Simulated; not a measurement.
**GeNH₂ (quartet): correlated methods under varied settings at distance Ge1–N2 = 4.380 Å**

Aim: run GeNH₂ (quartet) at one geometry under a spread of methods and options, and see what each costs and gives.

Method: the settings change from run to run; program: unnamed code, Gaussian basis.

31 further runs of the same task are left out: 6 for a known fault of the program, 18 that didn't finish, 7 set aside as unsound or not needed.

### Step 1. What is computed

The geometry derives from a PBE0/def2-TZVP stationary point (not a proven minimum). One bond is set to the value named and the two fragments are kept rigid. No spin-orbit coupling is included. The filled d shell of Ge may be among the frozen orbitals whatever the setting's name suggests; the logs give the count.

4 atoms, charge 0, spin multiplicity 4.

Atoms are counted from 1 here; the program's logs count them from 0.

Bond lengths: N2–H3 1.021 Å, N2–H4 1.021 Å. Angles: H3–N2–H4 108.9°.

### Step 2. MP2 on UHF/STO-3G

in.yaml reads:

```yaml
crystal:
  periodic: [false, false, false]
  atoms:
    - {symbol: Ge, position_ang: [0.000000, 0.000000, 3.581958]}
    - {symbol: N, position_ang: [0.000000, 0.000000, -0.798042]}
    - {symbol: H, position_ang: [0.000000, 0.830871, -1.391958]}
    - {symbol: H, position_ang: [0.000000, -0.830871, -1.391958]}
basis:
  gaussian: {orbitals: STO-3G}
magnetization: {spin_polarized: true, initial_magnetization: 3}
correlation: {method: mp2, electrons: all}
accuracy: high
output: {forces: true}
```

Run with:

```bash
$ dft run in.yaml --threads 1 --pin off --events-out ev --progress --plain --max-ram 2393MiB
```

The program printed:

```text
Functional definition: HF
  name "HF"
  cite "Fock, Z. Phys. 61, 126 (1930) doi:10.1007/BF01340294"
  parent pbe
  exchange = exact_x
  correlation = 0
291 factors; integrals over basis functions are off by at most 1.2e-8 eV
mean field evaluation 1: about -57319.7649 eV, gradient 5.2e0 eV
mean field evaluation 2: about -57319.7929 eV, gradient 5.2e0 eV
mean field evaluation 4: about -57319.9731 eV, gradient 2.8e-1 eV
mean field evaluation 8: about -57319.9740 eV, gradient 1.5e-7 eV
mean field evaluation 16: about -57319.9984 eV, gradient 7.5e-2 eV
mean field evaluation 32: about -57319.9722 eV, gradient 8.6e-1 eV
mean field evaluation 64: about -57320.0214 eV, gradient 1.4e-2 eV
mean field -57320.02144557 eV, -2106.4719352189 hartree, gradient 5.6e-8 eV, S^2 3.757293; 12 other end points of the search recorded, 0 dependent functions left out
reference -57320.02144557 eV, -2106.4719352189 hartree; 22, 19 occupied and 3, 6 virtual orbitals, 291 factors
second order -1.02668808 eV of doubles, -0.00000000 eV of singles
the calculation of the forces begins
Total energy: -57321.04813366 eV, -2106.5096653101 hartree
Atom 0 at     0.000000     0.000000     3.581958 Å, force     0.000000     0.000000    -0.033319 eV/Å
Atom 1 at     0.000000     0.000000    -0.798042 Å, force     0.000000    -0.000000     4.537665 eV/Å
Atom 2 at     0.000000     0.830871    -1.391958 Å, force    -0.000000     1.415014    -2.252173 eV/Å
Atom 3 at     0.000000    -0.830871    -1.391958 Å, force    -0.000000    -1.415014    -2.252173 eV/Å
Dipole moment:    -0.000000     0.000000    -0.382637 e Å
```

Wall time 0.81 s (1 thread of Arm Neoverse V1, shared host).

From the report: ⟨S²⟩ of the determinant 3.757 (pure quartet: 3.75).

### Step 3. NEVPT2(3,7)/cc-pVDZ

in.yaml reads:

```yaml
crystal:
  periodic: [false, false, false]
  atoms:
    - {symbol: Ge, position_ang: [0.000000, 0.000000, 3.581958]}
    - {symbol: N, position_ang: [0.000000, 0.000000, -0.798042]}
    - {symbol: H, position_ang: [0.000000, 0.830871, -1.391958]}
    - {symbol: H, position_ang: [0.000000, -0.830871, -1.391958]}
basis:
  gaussian: {orbitals: cc-pVDZ}
magnetization: {spin_polarized: false, initial_magnetization: 3}
correlation: {method: sc_nevpt2, electrons: valence, active_space: {window: {electrons: 3, orbitals: 7}, states: [{multiplicity: 4, weights: [1, 1, 1]}]}}
scf: {lower_state_search: off}
```

Launched as before.

The program printed, cut to the lines that bear on the results:

```text
Functional definition: HF
  name "HF"
  cite "Fock, Z. Phys. 61, 126 (1930) doi:10.1007/BF01340294"
  parent pbe
[...]
929 factors; integrals over basis functions are off by at most 1.8e-7 eV
[...]
mean field -57983.46454648 eV, -2130.8530194792 hartree, gradient 1.1e-6 eV, S^2 3.750000; 0 other end points of the search recorded, 0 dependent functions left out
reference -57983.46454648 eV, -2130.8530194792 hartree; 22, 19 occupied and 29, 32 virtual orbitals, 929 factors
state -57983.48796407 eV, -2130.8538800599 hartree
state -57983.44289896 eV, -2130.8522239476 hartree
state -57983.44039715 eV, -2130.8521320078 hartree
state -57983.48796407 eV, -2130.8538800599 hartree; corrected -57989.12371925 eV, -2131.0609902425 hartree
state -57983.44289896 eV, -2130.8522239476 hartree; corrected -57989.04271455 eV, -2131.0580133750 hartree
state -57983.44039715 eV, -2130.8521320078 hartree; corrected -57989.04037152 eV, -2131.0579272701 hartree
Total energy: -57989.06893511 eV, -2131.0589769625 hartree
Checks for a lower state left out: stability, starts, cluster_reference, orbital_swaps, neighbouring_geometries, increment
```

It took 10 s on 1 thread of Arm Neoverse V1, shared host.

From the report: 8 determinants; active occupations (of the averaged states) 1.00, 0.67, 0.67, 0.66, 0.00, 0.00, 0.00.

### Step 4. NEVPT2(5,4)/cc-pVDZ

Changes to in.yaml since step 3:

```diff
@@ -10,3 +10,3 @@
 magnetization: {spin_polarized: false, initial_magnetization: 3}
-correlation: {method: sc_nevpt2, electrons: valence, active_space: {window: {electrons: 3, orbitals: 7}, states: [{multiplicity: 4, weights: [1, 1, 1]}]}}
-scf: {lower_state_search: off}
+correlation: {method: sc_nevpt2, electrons: outside_noble_gas, active_space: {window: {electrons: 5, orbitals: 4}, states: [{multiplicity: 4, weights: [1, 1, 1]}], root: 2}}
+output: {forces: true}
```

Same command.

The program printed, cut to the lines that bear on the results:

```text
Functional definition: HF
  name "HF"
  cite "Fock, Z. Phys. 61, 126 (1930) doi:10.1007/BF01340294"
  parent pbe
[...]
929 factors; integrals over basis functions are off by at most 1.8e-7 eV
[...]
mean field -57983.46454648 eV, -2130.8530194792 hartree, gradient 1.1e-6 eV, S^2 3.750000; 12 other end points of the search recorded, 0 dependent functions left out
reference -57983.46454648 eV, -2130.8530194792 hartree; 22, 19 occupied and 29, 32 virtual orbitals, 929 factors
state -57983.00347799 eV, -2130.8360755250 hartree
state -57981.01061346 eV, -2130.7628391042 hartree
state -57973.97278976 eV, -2130.5042038535 hartree
state -57983.00347799 eV, -2130.8360755250 hartree; corrected -57988.50510114 eV, -2131.0382564463 hartree
state -57981.01061346 eV, -2130.7628391042 hartree; corrected -57986.53822185 eV, -2130.9659749658 hartree
state -57973.97278976 eV, -2130.5042038535 hartree; corrected -57979.90163168 eV, -2130.7220847753 hartree
[...]
Total energy: -57979.90163168 eV, -2130.7220847753 hartree
Atom 0 at     0.000000     0.000000     3.581958 Å, force     0.000000    -0.000000    -0.839353 eV/Å
Atom 1 at     0.000000     0.000000    -0.798042 Å, force    -0.000000     0.000000    -1.328871 eV/Å
Atom 2 at     0.000000     0.830871    -1.391958 Å, force    -0.000000     2.126397     1.084112 eV/Å
Atom 3 at     0.000000    -0.830871    -1.391958 Å, force    -0.000000    -2.126397     1.084112 eV/Å
Dipole moment:    -0.000000     0.000000    -4.332643 e Å
```

It took 12 s on 1 thread of Arm Neoverse V1, shared host.

From the report: 2 determinants; active occupations (of the averaged states) 1.33, 1.33, 1.33, 1.00.

### Step 5. NEVPT2(7,8)/STO-3G

in.yaml reads:

```yaml
crystal:
  periodic: [false, false, false]
  atoms:
    - {symbol: Ge, position_ang: [0.000000, 0.000000, 3.581958]}
    - {symbol: N, position_ang: [0.000000, 0.000000, -0.798042]}
    - {symbol: H, position_ang: [0.000000, 0.830871, -1.391958]}
    - {symbol: H, position_ang: [0.000000, -0.830871, -1.391958]}
basis:
  gaussian: {orbitals: STO-3G}
magnetization: {spin_polarized: false, initial_magnetization: 3}
hamiltonian: {pseudopotentials: {relativity: scalar}}
correlation: {method: sc_nevpt2, electrons: all, active_space: {window: {electrons: 7, orbitals: 8}}}
scf: {lower_state_search: off}
```

The command is unchanged.

The program printed, cut to the lines that bear on the results:

```text
Functional definition: HF
  name "HF"
  cite "Fock, Z. Phys. 61, 126 (1930) doi:10.1007/BF01340294"
  parent pbe
[...]
253 factors; integrals over basis functions are off by at most 3.0e-5 eV
[...]
mean field -57777.95779631 eV, -2123.3007857081 hartree, gradient 9.2e-6 eV, S^2 3.750000; 0 other end points of the search recorded, 0 dependent functions left out
reference -57777.95779631 eV, -2123.3007857081 hartree; 22, 19 occupied and 3, 6 virtual orbitals, 253 factors
state -57778.89191910 eV, -2123.3351140872 hartree
state -57778.89191910 eV, -2123.3351140872 hartree; corrected -57779.34575203 eV, -2123.3517921398 hartree
Total energy: -57779.34575203 eV, -2123.3517921398 hartree
Relativity: scalar
Checks for a lower state left out: stability, starts, cluster_reference, orbital_swaps, neighbouring_geometries, increment
```

It took 2.1 s on 1 thread of Arm Neoverse V1, shared host.

From the report: 776 determinants; active occupations 1.98, 1.96, 1.00, 1.00, 1.00, 0.04, 0.02, 0.00.

### Step 6. MP2 on UHF/def2-SVP

in.yaml reads:

```yaml
crystal:
  periodic: [false, false, false]
  atoms:
    - {symbol: Ge, position_ang: [0.000000, 0.000000, 3.581958]}
    - {symbol: N, position_ang: [0.000000, 0.000000, -0.798042]}
    - {symbol: H, position_ang: [0.000000, 0.830871, -1.391958]}
    - {symbol: H, position_ang: [0.000000, -0.830871, -1.391958]}
basis:
  gaussian: {orbitals: def2-SVP}
magnetization: {spin_polarized: true, initial_magnetization: 3}
correlation: {method: mp2, electrons: valence}
```

The command is unchanged.

The program printed, cut to the lines that bear on the results:

```text
Functional definition: HF
  name "HF"
  cite "Fock, Z. Phys. 61, 126 (1930) doi:10.1007/BF01340294"
  parent pbe
[...]
563 factors; integrals over basis functions are off by at most 4.9e-4 eV
[...]
mean field -57975.97319723 eV, -2130.5777174722 hartree, gradient 1.3e-6 eV, S^2 3.766918; 12 other end points of the search recorded, 0 dependent functions left out
10 core orbitals not correlated: weight in the atoms' cores, before any rotation towards them, 1.000 or more for the frozen orbitals, at most 0.000 for the correlated occupied ones
reference -57975.97319723 eV, -2130.5777174722 hartree; 12, 9 occupied and 34, 37 virtual orbitals, 563 factors
second order -8.56113316 eV of doubles, -0.00000000 eV of singles
Total energy: -57984.53433039 eV, -2130.8923333127 hartree
```

Run time: 2.7 s. Hardware: 1 thread of Arm Neoverse V1, shared host.

From the report: ⟨S²⟩ of the determinant 3.767 (pure quartet: 3.75).

### Step 7. NEVPT2(11,7)/cc-pVDZ

Changes to in.yaml since step 6:

```diff
@@ -8,4 +8,4 @@
 basis:
-  gaussian: {orbitals: def2-SVP}
-magnetization: {spin_polarized: true, initial_magnetization: 3}
-correlation: {method: mp2, electrons: valence}
+  gaussian: {orbitals: cc-pVDZ}
+magnetization: {spin_polarized: false, initial_magnetization: 3}
+correlation: {method: sc_nevpt2, electrons: valence, active_space: {window: {electrons: 11, orbitals: 7}, states: [{multiplicity: 4, weights: [0.5, 1, 1]}]}}
```

The command is unchanged.

The program printed, cut to the lines that bear on the results:

```text
Functional definition: HF
  name "HF"
  cite "Fock, Z. Phys. 61, 126 (1930) doi:10.1007/BF01340294"
  parent pbe
[...]
929 factors; integrals over basis functions are off by at most 1.8e-7 eV
[...]
mean field -57983.46454648 eV, -2130.8530194792 hartree, gradient 1.1e-6 eV, S^2 3.750000; 12 other end points of the search recorded, 0 dependent functions left out
reference -57983.46454648 eV, -2130.8530194792 hartree; 22, 19 occupied and 29, 32 virtual orbitals, 929 factors
state -57983.41848324 eV, -2130.8513266865 hartree
state -57981.31938727 eV, -2130.7741863325 hartree
state -57975.98660453 eV, -2130.5782101812 hartree
state -57983.41848324 eV, -2130.8513266865 hartree; corrected -57988.43067366 eV, -2131.0355212868 hartree
state -57981.31938727 eV, -2130.7741863325 hartree; corrected -57986.39690578 eV, -2130.9607816961 hartree
state -57975.98660453 eV, -2130.5782101812 hartree; corrected -57980.99943197 eV, -2130.7624281919 hartree
Total energy: -57984.64466983 eV, -2130.8963882126 hartree
```

Wall time 8.5 s (1 thread of Arm Neoverse V1, shared host).

From the report: 8 determinants; active occupations (of the averaged states) 2.00, 2.00, 1.61, 1.59, 1.40, 1.40, 1.00.

### Step 8. MRCISD+Q(7,6)/6-31G

in.yaml reads:

```yaml
crystal:
  periodic: [false, false, false]
  atoms:
    - {symbol: Ge, position_ang: [0.000000, 0.000000, 3.581958]}
    - {symbol: N, position_ang: [0.000000, 0.000000, -0.798042]}
    - {symbol: H, position_ang: [0.000000, 0.830871, -1.391958]}
    - {symbol: H, position_ang: [0.000000, -0.830871, -1.391958]}
basis:
  gaussian: {orbitals: 6-31G}
magnetization: {spin_polarized: false, initial_magnetization: 3}
correlation: {method: fic_mrcisd_q, electrons: outside_noble_gas, active_space: {window: {electrons: 7, orbitals: 6}}}
scf: {lower_state_search: full}
```

Launched as before.

The program printed, cut to the lines that bear on the results:

```text
Functional definition: HF
  name "HF"
  cite "Fock, Z. Phys. 61, 126 (1930) doi:10.1007/BF01340294"
  parent pbe
[...]
446 factors; integrals over basis functions are off by at most 6.1e-4 eV
[...]
mean field -57974.49076707 eV, -2130.5232391684 hartree, gradient 4.5e-6 eV, S^2 3.750000; 17 other end points of the search recorded, 0 dependent functions left out
reference -57974.49076707 eV, -2130.5232391684 hartree; 22, 19 occupied and 20, 23 virtual orbitals, 446 factors
state -57975.08575146 eV, -2130.5451044417 hartree
contracted CI cycle   1: correlation 0.00000000 eV, 0.0000000000 hartree, residual 1.37e1 eV
contracted CI cycle   2: correlation -2.63078844 eV, -0.0966796918 hartree, residual 2.82e0 eV
contracted CI cycle   3: correlation -2.75862366 eV, -0.1013775496 hartree, residual 7.29e-1 eV
[...]
contracted CI cycle   2: correlation -2.90445955 eV, -0.1067369197 hartree, residual 2.54e0 eV
contracted CI cycle   3: correlation -3.02176721 eV, -0.1110478966 hartree, residual 5.71e-1 eV
contracted CI cycle   4: correlation -3.02781131 eV, -0.1112700134 hartree, residual 1.53e-1 eV
contracted CI cycle   5: correlation -3.02827319 eV, -0.1112869872 hartree, residual 5.24e-2 eV
contracted CI cycle   6: correlation -3.02833509 eV, -0.1112892618 hartree, residual 1.83e-2 eV
contracted CI cycle   7: correlation -3.02834197 eV, -0.1112895146 hartree, residual 6.37e-3 eV
contracted CI cycle   8: correlation -3.02834278 eV, -0.1112895443 hartree, residual 1.99e-3 eV
contracted CI cycle   9: correlation -3.02834286 eV, -0.1112895475 hartree, residual 6.95e-4 eV
state -57974.81493012 eV, -2130.5351519409 hartree; corrected -57977.99528370 eV, -2130.6520277792 hartree
state -57975.08575146 eV, -2130.5451044417 hartree; corrected -57978.00361014 eV, -2130.6523337702 hartree
Total energy: -57978.00361014 eV, -2130.6523337702 hartree
```

Run time: 8 s. Hardware: 1 thread of Arm Neoverse V1, shared host.

From the report: 44 determinants; active occupations 2.00, 1.98, 1.00, 1.00, 1.00, 0.02.

### Step 9. HF/cc-pVDZ

Changes to in.yaml since step 8:

```diff
@@ -8,5 +8,5 @@
 basis:
-  gaussian: {orbitals: 6-31G}
+  gaussian: {orbitals: cc-pVDZ}
 magnetization: {spin_polarized: false, initial_magnetization: 3}
-correlation: {method: fic_mrcisd_q, electrons: outside_noble_gas, active_space: {window: {electrons: 7, orbitals: 6}}}
-scf: {lower_state_search: full}
+hamiltonian: {xc: hf}
+output: {orbitals: {seedname: orbitals}}
```

Same command.

The program printed:

```text
Functional definition: HF
  name "HF"
  cite "Fock, Z. Phys. 61, 126 (1930) doi:10.1007/BF01340294"
  parent pbe
  exchange = exact_x
  correlation = 0
553 factors; integrals over basis functions are off by at most 1.3e-3 eV
mean field evaluation 1: about -57982.7764 eV, gradient 1.5e1 eV
mean field evaluation 2: about -57982.7762 eV, gradient 1.5e1 eV
mean field evaluation 4: about -57983.4576 eV, gradient 1.4e0 eV
mean field evaluation 8: about -57983.4645 eV, gradient 2.4e-4 eV
mean field evaluation 16: about -57983.3491 eV, gradient 2.7e0 eV
mean field evaluation 32: about -57983.3474 eV, gradient 2.7e0 eV
mean field evaluation 64: about -57983.4558 eV, gradient 1.3e0 eV
mean field -57983.46450866 eV, -2130.8530180893 hartree, gradient 2.2e-6 eV, S^2 3.750000; 4 other end points of the search recorded, 0 dependent functions left out
reference -57983.46450866 eV, -2130.8530180893 hartree; 22, 19 occupied and 29, 32 virtual orbitals, 553 factors
Total energy: -57983.46450866 eV, -2130.8530180893 hartree
```

It took 1.5 s on 1 thread of Arm Neoverse V1, shared host.

### Step 10. BCCD(T)/def2-mTZVP

Changes to in.yaml since step 9:

```diff
@@ -8,5 +8,8 @@
 basis:
-  gaussian: {orbitals: cc-pVDZ}
-magnetization: {spin_polarized: false, initial_magnetization: 3}
-hamiltonian: {xc: hf}
-output: {orbitals: {seedname: orbitals}}
+  gaussian: {orbitals: def2-mTZVP}
+magnetization: {spin_polarized: true, initial_magnetization: 3}
+hamiltonian: {xc: {name: PBE0}}
+correlation: {method: bccd_t, electrons: outside_noble_gas, diis_vectors: 12}
+accuracy: high
+scf: {lower_state_search: off}
+output: {forces: true}
```

Launched as before.

The program printed, cut to the lines that bear on the results:

```text
Functional definition: PBE0
  name "PBE0"
  cite "Adamo & Barone, J. Chem. Phys. 110, 6158 (1999) doi:10.1063/1.478522"
  cite "Perdew, Burke & Ernzerhof, Phys. Rev. Lett. 77, 3865 (1996) doi:10.1103/PhysRevLett.77.3865"
  parent pbe
[...]
941 factors; integrals over basis functions are off by at most 1.7e-8 eV
[...]
mean field -58027.81944079 eV, -2132.4830317804 hartree, gradient 2.1e-8 eV, S^2 3.756046; 1 other end points of the search recorded, 0 dependent functions left out
15 core orbitals not correlated: weight in the atoms' cores, before any rotation towards them, 1.000 or more for the frozen orbitals, at most 0.000 for the correlated occupied ones
reference -57984.39407656 eV, -2130.8871790797 hartree; 7, 4 occupied and 39, 42 virtual orbitals, 941 factors
second order -5.14471979 eV of doubles, -0.12680665 eV of singles
cycle   1  -5.80718876 eV  change   -5.4e-1 eV  update   5.8e-2
[...]
cycle  26  -6.06016366 eV  change  -2.3e-10 eV  update  8.7e-10
perturbative correction -0.11275188 eV, -0.0041435551 hartree
[...]
Total energy: -57990.56699210 eV, -2131.1140295415 hartree
Atom 0 at     0.000000     0.000000     3.581958 Å, force     0.000000    -0.000000    -0.078500 eV/Å
Atom 1 at     0.000000     0.000000    -0.798042 Å, force    -0.000000    -0.000000     1.078428 eV/Å
Atom 2 at     0.000000     0.830871    -1.391958 Å, force     0.000000     0.097091    -0.499964 eV/Å
Atom 3 at     0.000000    -0.830871    -1.391958 Å, force     0.000000    -0.097091    -0.499964 eV/Å
Dipole moment:     0.000000     0.000000    -0.487114 e Å
Checks for a lower state left out: starts, cluster_reference, orbital_swaps, neighbouring_geometries, increment
```

It took 38 s on 1 thread of Arm Neoverse V1, shared host; peak memory 0.41 GiB.

From the report: ⟨S²⟩ of the determinant 3.756 (pure quartet: 3.75); correlation -6.1729 eV; largest double amplitude 0.09.

### Step 11. All runs side by side

Where basis and cores are those of an earlier UCCSDT(Q)/cc-pVDZ run (-57989.7381 eV), and the state is the same kind, the miss against it is given.

```csv
level,correlated,functions,energy (eV),from UCCSDT(Q) (meV),time
MP2 on UHF/STO-3G,all,25,-57321.0481,,0.81 s
"NEVPT2(3,7)/cc-pVDZ (mean of several states)",valence,51,-57989.0689,,10 s
"NEVPT2(5,4)/cc-pVDZ (excited root 2 of an average)",outside noble gas,51,-57979.9016,,12 s
"NEVPT2(7,8)/STO-3G (relativity set)",all,25,-57779.3458,,2.1 s
MP2 on UHF/def2-SVP,valence,56,-57984.5343,,2.7 s
"NEVPT2(11,7)/cc-pVDZ (mean of several states)",valence,51,-57984.6447,,8.5 s
"MRCISD+Q(7,6)/6-31G",outside noble gas,42,-57978.0036,,8 s
HF/cc-pVDZ,,51,-57983.4645,6273.6,1.5 s
BCCD(T)/def2-mTZVP (on PBE0 orbitals),outside noble gas,61,-57990.5670,,38 s
```

### Step 12. Results

```
quantity                                        value
    runs                                            9
quickest                    MP2 on UHF/STO-3G, 0.81 s
 slowest  BCCD(T)/def2-mTZVP (on PBE0 orbitals), 38 s
```

**Reading.** Total energies in different bases, with other cores or another treatment of relativity can't be set against each other. BCCD(T)/def2-mTZVP (on PBE0 orbitals) took 47 times as long as MP2 on UHF/STO-3G; the jobs differ in more than the method. Hartree-Fock, CASSCF and CASCI lack dynamic correlation by design.
